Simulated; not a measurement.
# CaAu5: single points about a listed cell

A set of self-consistent runs on CaAu5 under moves of single atoms, further strains and shifts, swapped elements, distortions that keep the symmetry, to map its energy surface near the listed cell.

The COD entry's cell or inner coordinates are ideal or old and differ from later refinements, so a difference from it is no clean test against experiment.

Program: an electronic-structure code. Level of theory: DFT PBE, scalar-relativistic, plane waves, PAW. These are calculated values, not measurements.

## 1. The system as given

It takes space group F-43m (No. 216, cubic). Conventional cell: a = 7.747 Å, b = 7.747 Å, c = 7.747 Å, α = 90.00°, β = 90.00°, γ = 90.00°. Ca (site symmetry -43m) has 16 Au at 3.21 to 3.35 Å as nearest neighbours. Au (site symmetry -43m) has 12 Au at 3.21 Å and 4 Ca at 3.35 Å as nearest neighbours. Around Au (site symmetry 3m) lie 6 Au at 2.74 Å.

Structure file:

```cif
data_structure
_symmetry_space_group_name_H-M 'P 1'
_symmetry_Int_Tables_number 1
_cell_length_a 5.4780
_cell_length_b 5.4780
_cell_length_c 5.4780
_cell_angle_alpha 60.000
_cell_angle_beta 60.000
_cell_angle_gamma 60.000
_cell_volume 116.24
loop_
_atom_site_label
_atom_site_type_symbol
_atom_site_fract_x
_atom_site_fract_y
_atom_site_fract_z
_atom_site_occupancy
Ca1 Ca 0.00000 0.00000 0.00000 1
Au1 Au 0.75000 0.75000 0.75000 1
Au2 Au 0.37500 0.87500 0.37500 1
Au3 Au 0.37500 0.37500 0.87500 1
Au4 Au 0.37500 0.37500 0.37500 1
Au5 Au 0.87500 0.37500 0.37500 1
```

The structure comes from the Crystallography Open Database.

## 2. A distortion of lower symmetry

The change: strain xx, yy, zz, yz, xz, xy = +0.1, -8.9, +0.1, +0.0, +0.0, +0.0 %; atoms moved by 0.03 Å root mean square, at most 0.04 Å.

File input.yaml:

```yaml
crystal:
  lattice:
    - [0.0, 3.52976561, 3.87838061]
    - [3.87838061, 0.0, 3.87838061]
    - [3.87838061, 3.52976561, 0.0]
  atoms:
    - { symbol: Ca, position: [0.0, 0.0, 0.0] }
    - { symbol: Au, position: [0.75, 0.75, 0.75] }
    - { symbol: Au, position: [0.3817394648, 0.8691658243, 0.3767954909] }
    - { symbol: Au, position: [0.3722992199, 0.3817394648, 0.8691658243] }
    - { symbol: Au, position: [0.3767954909, 0.3722992199, 0.3817394648] }
    - { symbol: Au, position: [0.8691658243, 0.3767954909, 0.3722992199] }
basis:
  ecutwfc: 420
kpoints:
  mp_grid: { grid: [8, 8, 8] }
hamiltonian:
  xc: pbe
scf:
  occupations: { method: gaussian, width: 0.1 }
output:
  forces: true
  stress: true
  eigenvalues: true
```

On the command line:

```
$ dft run input.yaml --threads 1 --pin off --max-ram 1331MiB --backend cpu --events-out ev --progress --plain --runs-dir out
```

What it wrote, cut to the lines that bear on the results:

```text
Warning: RAYON_NUM_THREADS=1 ignored (pool sized by the plan → 1); use --threads N
[...]
Pseudopotentials: kind: paw
Pseudopotential: Ca, paw, valence charge 10, recommended cutoff 420 eV (normal), Ca.paw
Pseudopotential: Au, paw, valence charge 19, recommended cutoff 420 eV (normal), Au.paw
Functional definition: PBE
[...]
Crystal: 6 atoms, lattice volume = 106.188 Å³
Basis set: ecut = 420 eV, 2067 PW (Γ), exchange–correlation on 72×80×72 points (8 copies of the dense FFT grid, shifted against one another)
Bands: 63, of which v1, the nominal top of the filled ones, is band 53 counted from 1 (52 counted from 0)
Symmetry: 4 space group operations
Space group: I-4 (ITA 82), of the structure as read, at distance tolerance 4.7e-5 Å
k-points: 78 of 512 (time reversal used)
[...]
SCF iter   1: F=—  HF=-67565.007087 eV  |F-HF|=—  |Δ(HF+E_count)|=         —  Δρ=3.37e-3  dr2=2.00e-2  ethr=1.77e-3  ⟨swp⟩=8.3  Hψ=20760  notcnv=0  defer=54
[...]
SCF iter   7: F=-67565.006693 eV  HF=-67565.006693 eV  |F-HF|=4.27e-8  |Δ(HF+E_count)|=   1.19e-7  Δρ=5.34e-6  dr2=6.47e-8  ethr=9.52e-11  ⟨swp⟩=9.3  Hψ=20631  notcnv=0
[...]
SCF converged after 7 iterations
Free energy (F): -67565.006693 eV
[...]
E sigma→0 (E₀):  -67565.001124 eV
Entropy (-TS):   -0.011138 eV (-1.856 meV/atom)
Fermi energy:    19.227448 eV
[...]
--- Forces (eV/Å), atoms counted from 1 ---
  atom   1  Ca     0.00000000     0.00000000    -0.00000000
  atom   2  Au    -0.00000000     0.00000000    -0.00000000
  atom   3  Au     0.68433579    -0.85130554     0.69828617
  atom   4  Au     0.69828617     0.85130554    -0.68433579
  atom   5  Au    -0.68433579    -0.85130554    -0.69828617
  atom   6  Au    -0.69828617     0.85130554     0.68433579
[...]
--- Stress (GPa, compression-positive) ---
       19.085524      -0.000000      -0.000000
        0.000000      25.587305      -0.000000
        0.000000      -0.000000      19.085524
  P = ⅓ Tr σ = 21.2528 GPa (212.528 kbar)
--- Band table (eV; the first three rows and the last of 78) ---
[...]
```

Wall time 81 s (1 thread of an Arm CPU, shared host); peak memory 0.58 GiB.

## 3. A change within the space group

What differs from the listed cell: strain xx, yy, zz, yz, xz, xy = -1.2, -1.2, -1.2, +0.0, +0.0, +0.0 %; atoms moved by 0.25 Å root mean square, at most 0.31 Å.

File input.yaml:

```yaml
crystal:
  lattice:
    - [0.0, 3.826746855, 3.826746855]
    - [3.826746855, 0.0, 3.826746855]
    - [3.826746855, 3.826746855, 0.0]
  atoms:
    - { symbol: Ca, position: [0.0, 0.0, 0.0] }
    - { symbol: Au, position: [0.75, 0.75, 0.75] }
    - { symbol: Au, position: [0.3521812708, 0.9434561877, 0.3521812708] }
    - { symbol: Au, position: [0.3521812708, 0.3521812708, 0.9434561877] }
    - { symbol: Au, position: [0.3521812708, 0.3521812708, 0.3521812708] }
    - { symbol: Au, position: [0.9434561877, 0.3521812708, 0.3521812708] }
basis:
  ecutwfc: 420
kpoints:
  mp_grid: { grid: [8, 8, 8] }
hamiltonian:
  xc: pbe
scf:
  occupations: { method: gaussian, width: 0.1 }
output:
  forces: true
  stress: true
  eigenvalues: true
  populations: true
```

On the command line:

```
$ dft run input.yaml --threads 1 --pin off --max-ram 1331MiB --backend cpu --events-out ev --progress --plain --runs-dir out
```

What it wrote, cut to the lines that bear on the results:

```text
Warning: RAYON_NUM_THREADS=1 ignored (pool sized by the plan → 1); use --threads N
[...]
[... 4 set-up lines as earlier in the session ...]
[...]
Crystal: 6 atoms, lattice volume = 112.078 Å³
Basis set: ecut = 420 eV, 2133 PW (Γ), exchange–correlation on 80×80×80 points (8 copies of the dense FFT grid, shifted against one another)
Bands: 63, of which v1, the nominal top of the filled ones, is band 53 counted from 1 (52 counted from 0)
Symmetry: 24 space group operations
Space group: F-43m (ITA 216), of the structure as read, at distance tolerance 4.8e-5 Å
k-points: 29 of 512 (time reversal used)
[...]
Free energy (F): -67553.975861 eV
[...]
E sigma→0 (E₀):  -67553.969905 eV
Entropy (-TS):   -0.011911 eV (-1.985 meV/atom)
Fermi energy:    18.153130 eV
[...]
--- Forces (eV/Å), atoms counted from 1 ---
  atom   1  Ca     0.00000000    -0.00000000    -0.00000000
  atom   2  Au    -0.00000000     0.00000000    -0.00000000
  atom   3  Au   -14.76791150    14.76791150   -14.76791150
  atom   4  Au   -14.76791150   -14.76791150    14.76791150
  atom   5  Au    14.76791150    14.76791150    14.76791150
  atom   6  Au    14.76791150   -14.76791150   -14.76791150
[...]
--- Stress (GPa, compression-positive) ---
       62.186068      -0.000000       0.000000
       -0.000000      62.186068      -0.000000
        0.000000      -0.000000      62.186068
  P = ⅓ Tr σ = 62.1861 GPa (621.861 kbar)
--- Band table (eV; the first three rows and the last of 29) ---
[...]
--- Löwdin populations: 6 sites ---
  site symbol       q [e]
     0     Ca      8.8396
     1     Au     19.2102
     2     Au     18.9312
     3     Au     18.9312
     4     Au     18.9312
     5     Au     18.9312
  spilling = 0.011669 (of n_electrons = 105.000000)
```

Run time: 43 s. Hardware: 1 thread of an Arm CPU, shared host; peak memory 0.41 GiB.

By site:

```tsv
atom	Löwdin electrons
Ca1	8.84
Au2	19.21
Au3	18.93
Au4	18.93
Au5	18.93
Au6	18.93
```

The Löwdin counts miss 1.23 of the 105 electrons, which the atomic orbitals do not span, so they are no charges.

## 4. Substitution of an element, cell strained: Au → Ir, first probe

Against the listed cell: Ir takes all sites of Au, and lengths are scaled by 1.018 as a first guess of the size; strain xx, yy, zz, yz, xz, xy = -3.4, -3.4, -3.4, +0.0, +0.0, +0.0 %.

File input.yaml:

```yaml
crystal:
  lattice:
    - [0.0, 3.807842908, 3.807842908]
    - [3.807842908, 0.0, 3.807842908]
    - [3.807842908, 3.807842908, 0.0]
  atoms:
    - { symbol: Ca, position: [0.0, 0.0, 0.0] }
    - { symbol: Ir, position: [0.75, 0.75, 0.75] }
    - { symbol: Ir, position: [0.375, 0.875, 0.375] }
    - { symbol: Ir, position: [0.375, 0.375, 0.875] }
    - { symbol: Ir, position: [0.375, 0.375, 0.375] }
    - { symbol: Ir, position: [0.875, 0.375, 0.375] }
basis:
  ecutwfc: 420
kpoints:
  mp_grid: { grid: [4, 4, 4] }
hamiltonian:
  xc: pbe
scf:
  occupations: { method: gaussian, width: 0.1 }
output:
  forces: true
  stress: true
  eigenvalues: true
```

On the command line:

```
$ dft run input.yaml --threads 1 --pin off --max-ram 1331MiB --backend cpu --events-out ev --progress --plain --runs-dir out
```

What it wrote, cut to the lines that bear on the results:

```text
Warning: RAYON_NUM_THREADS=1 ignored (pool sized by the plan → 1); use --threads N
[...]
[... 2 set-up lines as earlier in the session ...]
Pseudopotential: Ir, paw, valence charge 17, recommended cutoff 420 eV (normal), Ir.paw
[... 1 set-up line as earlier in the session ...]
[...]
Crystal: 6 atoms, lattice volume = 110.425 Å³
Basis set: ecut = 420 eV, 2109 PW (Γ), exchange–correlation on 72×72×72 points (8 copies of the dense FFT grid, shifted against one another)
Bands: 57, of which v1, the nominal top of the filled ones, is band 48 counted from 1 (47 counted from 0)
[... 2 set-up lines as earlier in the session ...]
k-points: 8 of 64 (time reversal used)
[...]
SCF iter   1: F=—  HF=-61491.512574 eV  |F-HF|=—  |Δ(HF+E_count)|=         —  Δρ=8.55e-3  dr2=7.78e-2  ethr=1.77e-3  ⟨swp⟩=7.5  Hψ=1684  notcnv=0  defer=1
[...]
SCF iter   6: F=-61491.506428 eV  HF=-61491.506428 eV  |F-HF|=1.82e-8  |Δ(HF+E_count)|=   3.93e-8  Δρ=8.78e-6  dr2=7.10e-8  ethr=1.05e-10  ⟨swp⟩=7.0  Hψ=1845  notcnv=0
[...]
SCF converged after 6 iterations
Free energy (F): -61491.506428 eV
[...]
E sigma→0 (E₀):  -61491.487189 eV
Entropy (-TS):   -0.038477 eV (-6.413 meV/atom)
Fermi energy:    17.268536 eV
[...]
--- Forces (eV/Å), atoms counted from 1 ---
  atom   1  Ca     0.00000000    -0.00000000    -0.00000000
  atom   2  Ir     0.00000000     0.00000000     0.00000000
  atom   3  Ir    -0.11731698     0.11731698    -0.11731698
  atom   4  Ir    -0.11731698    -0.11731698     0.11731698
  atom   5  Ir     0.11731698     0.11731698     0.11731698
  atom   6  Ir     0.11731698    -0.11731698    -0.11731698
[...]
--- Stress (GPa, compression-positive) ---
      -15.739397      -0.000000       0.000000
        0.000000     -15.739397      -0.000000
        0.000000      -0.000000     -15.739397
  P = ⅓ Tr σ = -15.7394 GPa (-157.394 kbar)
--- Band table (eV; the first three rows and the last of 8) ---
[...]
```

Run time: 6.6 s. Hardware: 1 thread of an Arm CPU, shared host; peak memory 0.32 GiB.

## 5. One element swapped, cell strained: Au → Ir

Edit input.yaml of step 4 so:

```diff
@@ -15,3 +15,3 @@
 kpoints:
-  mp_grid: { grid: [4, 4, 4] }
+  mp_grid: { grid: [8, 8, 8] }
 hamiltonian:
```

On the command line:

```
$ dft run input.yaml --threads 1 --pin off --max-ram 1331MiB --backend cpu --events-out ev --progress --plain --runs-dir out
```

What it wrote, cut to the lines that bear on the results:

```text
Warning: RAYON_NUM_THREADS=1 ignored (pool sized by the plan → 1); use --threads N
[...]
[... 4 set-up lines as earlier in the session ...]
[...]
Crystal: 6 atoms, lattice volume = 110.425 Å³
Basis set: ecut = 420 eV, 2109 PW (Γ), exchange–correlation on 72×72×72 points (8 copies of the dense FFT grid, shifted against one another)
Bands: 57, of which v1, the nominal top of the filled ones, is band 48 counted from 1 (47 counted from 0)
[... 2 set-up lines as earlier in the session ...]
k-points: 29 of 512 (time reversal used)
[...]
SCF iter   1: F=—  HF=-61491.473000 eV  |F-HF|=—  |Δ(HF+E_count)|=         —  Δρ=6.31e-3  dr2=1.37e-2  ethr=1.77e-3  ⟨swp⟩=7.3  Hψ=6158  notcnv=0  defer=1
[...]
SCF iter   7: F=-61491.475309 eV  HF=-61491.475309 eV  |F-HF|=4.14e-8  |Δ(HF+E_count)|=   9.29e-8  Δρ=4.32e-6  dr2=5.01e-8  ethr=1.05e-10  ⟨swp⟩=7.7  Hψ=5889  notcnv=0
[...]
SCF converged after 7 iterations
Free energy (F): -61491.475309 eV
[...]
E sigma→0 (E₀):  -61491.442466 eV
Entropy (-TS):   -0.065686 eV (-10.948 meV/atom)
Fermi energy:    17.221966 eV
[...]
--- Forces (eV/Å), atoms counted from 1 ---
  atom   1  Ca     0.00000000    -0.00000000     0.00000000
  atom   2  Ir     0.00000000     0.00000000     0.00000000
  atom   3  Ir    -0.09116124     0.09116124    -0.09116124
  atom   4  Ir    -0.09116124    -0.09116124     0.09116124
  atom   5  Ir     0.09116124     0.09116124     0.09116124
  atom   6  Ir     0.09116124    -0.09116124    -0.09116124
[...]
--- Stress (GPa, compression-positive) ---
      -15.530815       0.000000       0.000000
        0.000000     -15.530815      -0.000000
        0.000000      -0.000000     -15.530815
  P = ⅓ Tr σ = -15.5308 GPa (-155.308 kbar)
--- Band table (eV; the first three rows and the last of 29) ---
[...]
```

Wall time 25 s (1 thread of an Arm CPU, shared host); peak memory 0.4 GiB.

## 6. A change within the space group

The change: strain xx, yy, zz, yz, xz, xy = +1.5, +1.5, +1.5, +0.0, +0.0, +0.0 %; atoms moved by 0.10 Å root mean square, at most 0.12 Å.

File input.yaml:

```yaml
crystal:
  lattice:
    - [0.0, 3.92982069, 3.92982069]
    - [3.92982069, 0.0, 3.92982069]
    - [3.92982069, 3.92982069, 0.0]
  atoms:
    - { symbol: Ca, position: [0.0, 0.0, 0.0] }
    - { symbol: Au, position: [0.75, 0.75, 0.75] }
    - { symbol: Au, position: [0.3658725083, 0.9023824751, 0.3658725083] }
    - { symbol: Au, position: [0.3658725083, 0.3658725083, 0.9023824751] }
    - { symbol: Au, position: [0.3658725083, 0.3658725083, 0.3658725083] }
    - { symbol: Au, position: [0.9023824751, 0.3658725083, 0.3658725083] }
basis:
  ecutwfc: 420
kpoints:
  mp_grid: { grid: [8, 8, 8] }
hamiltonian:
  xc: pbe
scf:
  occupations: { method: gaussian, width: 0.1 }
output:
  forces: true
  stress: true
  eigenvalues: true
```

On the command line:

```
$ dft run input.yaml --threads 1 --pin off --max-ram 1331MiB --backend cpu --events-out ev --progress --plain --runs-dir out
```

What it wrote, cut to the lines that bear on the results:

```text
Warning: RAYON_NUM_THREADS=1 ignored (pool sized by the plan → 1); use --threads N
[...]
[... 4 set-up lines as earlier in the session ...]
[...]
Crystal: 6 atoms, lattice volume = 121.380 Å³
Basis set: ecut = 420 eV, 2421 PW (Γ), exchange–correlation on 80×80×80 points (8 copies of the dense FFT grid, shifted against one another)
Bands: 63, of which v1, the nominal top of the filled ones, is band 53 counted from 1 (52 counted from 0)
[... 1 set-up line as earlier in the session ...]
Space group: F-43m (ITA 216), of the structure as read, at distance tolerance 5.0e-5 Å
k-points: 29 of 512 (time reversal used)
[...]
SCF iter   1: F=—  HF=-67564.937290 eV  |F-HF|=—  |Δ(HF+E_count)|=         —  Δρ=2.09e-3  dr2=6.04e-3  ethr=1.77e-3  ⟨swp⟩=8.1  Hψ=7754  notcnv=0  defer=12
[...]
SCF iter   8: F=-67564.938812 eV  HF=-67564.938812 eV  |F-HF|=2.50e-8  |Δ(HF+E_count)|=   1.13e-7  Δρ=3.64e-6  dr2=3.36e-8  ethr=9.52e-11  ⟨swp⟩=8.7  Hψ=7394  notcnv=0
[...]
SCF converged after 8 iterations
Free energy (F): -67564.938812 eV
[...]
E sigma→0 (E₀):  -67564.933334 eV
Entropy (-TS):   -0.010956 eV (-1.826 meV/atom)
Fermi energy:    16.228744 eV
[...]
--- Forces (eV/Å), atoms counted from 1 ---
  atom   1  Ca     0.00000000    -0.00000000     0.00000000
  atom   2  Au    -0.00000000     0.00000000    -0.00000000
  atom   3  Au    -2.64164206     2.64164206    -2.64164206
  atom   4  Au    -2.64164206    -2.64164206     2.64164206
  atom   5  Au     2.64164206     2.64164206     2.64164206
  atom   6  Au     2.64164206    -2.64164206    -2.64164206
[...]
--- Stress (GPa, compression-positive) ---
        5.652818       0.000000      -0.000000
        0.000000       5.652818      -0.000000
        0.000000      -0.000000       5.652818
  P = ⅓ Tr σ = 5.6528 GPa (56.528 kbar)
--- Band table (eV; the first three rows and the last of 29) ---
[...]
```

Wall time 34 s (1 thread of an Arm CPU, shared host); peak memory 0.43 GiB.

[end of part 1 of 2]
